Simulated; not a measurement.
# Y4S3N2: one candidate structure, part 3 of 3

Aim: relax Y4S3N2 from this start, structure listed in a database for this formula (C2/m, No. 12), and see where it ends.

DFT PBE, scalar-relativistic, plane waves, PAW. The steps go on from the part before.

## Step 4: Changing settings: ecutwfc 40.4 Ry, mp_grid.grid [3, 3, 1]

File input.yaml:

```yaml
crystal:
  lattice:
    - [6.4699939812, -1.9173939185, 0.0008303702]
    - [6.4699939812, 1.9173939185, 0.0008303702]
    - [-6.1214154718, 0.0, 7.7411713842]
  atoms:
    - { symbol: "Y", position: [0.7603303522, 0.7603303522, 0.6486377512] }
    - { symbol: "Y", position: [0.2396696478, 0.2396696478, 0.3513622488] }
    - { symbol: "Y", position: [0.4368662, 0.4368662, 0.1460561229] }
    - { symbol: "Y", position: [0.5631338, 0.5631338, 0.8539438771] }
    - { symbol: S, position: [0.0, 0.0, 0.0] }
    - { symbol: S, position: [0.1737918342, 0.1737918342, 0.7839675796] }
    - { symbol: S, position: [0.8262081658, 0.8262081658, 0.2160324204] }
    - { symbol: "N", position: [0.6434521172, 0.6434521172, 0.361495428] }
    - { symbol: "N", position: [0.3565478828, 0.3565478828, 0.638504572] }
basis:
  ecutwfc: "40.4 Ry"
kpoints:
  mp_grid: { grid: [3, 3, 1] }
hamiltonian:
  xc: pbe
scf:
  occupations: { method: gaussian, width: 0.02 }
output:
  forces: true
  eigenvalues: true
  stress: true
```

Started as:

```
dft run input.yaml --threads 1 --pin off --max-ram 2560MiB --backend cpu --events-out ev --progress --plain --runs-dir out
```

Output, shortened:

```text
Warning: RAYON_NUM_THREADS=1 ignored (pool sized by the plan → 1); use --threads N
[...]
Pseudopotentials: kind: paw
Pseudopotential: Y, paw, valence charge 11, recommended cutoff 420 eV (normal), Y.paw
Pseudopotential: S, paw, valence charge 6, recommended cutoff 420 eV (normal), S.paw
Pseudopotential: N, paw, valence charge 5, recommended cutoff 420 eV (normal), N.paw
Functional definition: PBE
[...]
Crystal: 9 atoms, lattice volume = 192.086 Å³
[...]
  atom   4  Y      0.02331405    -0.00000000    -0.01711170
  atom   5  S      0.00000000     0.00000000    -0.00000000
  atom   6  S     -0.02461592     0.00000000     0.02422486
  atom   7  S      0.02461592    -0.00000000    -0.02422486
  atom   8  N     -0.00003202    -0.00000000    -0.03164999
[...]
--- Stress (GPa, compression-positive) ---
       -0.048205       0.000000       0.099441
        0.000000       0.320543       0.000000
        0.099441       0.000000      -0.050281
  P = ⅓ Tr σ = 0.0740 GPa (0.740 kbar)
--- Band table (eV) ---
[...]
```

Run time: 3.2 s. Hardware: 1 thread of Arm Neoverse V2, shared host; peak memory 0.45 GiB.

```
    run     ending  energy change  pressure (GPa)  gap (eV)  force (eV/Å)  cycles     time
 step 3  converged              0             0.0      1.44          0.00       -  3.8 min
variant  converged  +4.9 meV/atom             0.1      1.61          0.03       7    3.2 s
```

Changing the cutoff and k-point mesh moves the energy by +4.9 meV/atom, and the gap on the mesh goes from 1.44 to 1.61 eV and the largest force goes from 0.00 to 0.03 eV/Å. More than one kind of setting changed, and this run alone doesn't tell their shares apart. A gap read on a mesh depends on which points the mesh holds, and a coarse mesh shifts the density too. The variant is not converged in its settings.

## Step 5: Results

What follows sums up all 3 parts. Changes of volume or cell count from the first structure of part 1.

Formation energies count from the elements, computed with the same settings in runs not shown here.

```
                          quantity                                                                        value
               cell (conventional)  a = 12.940 Å, b = 3.835 Å, c = 9.869 Å, α = 90.00°, β = 128.33°, γ = 90.00°
                       space group                                                                C2/m (No. 12)
                            volume                                                                21.34 Å³/atom
                   gap on the mesh                                                                      1.44 eV
formation energy from the elements                                                               -1.966 eV/atom
```

The space group stayed C2/m, and from the first guess the volume went from 21.24 to 21.34 Å³/atom. With -1.97 eV/atom it lies under the elements, which doesn't yet make it stable against other compounds of them.

The gaps are Kohn-Sham values of a semilocal functional, not quasiparticle or optical gaps. Such gaps usually fall short of the measured ones.
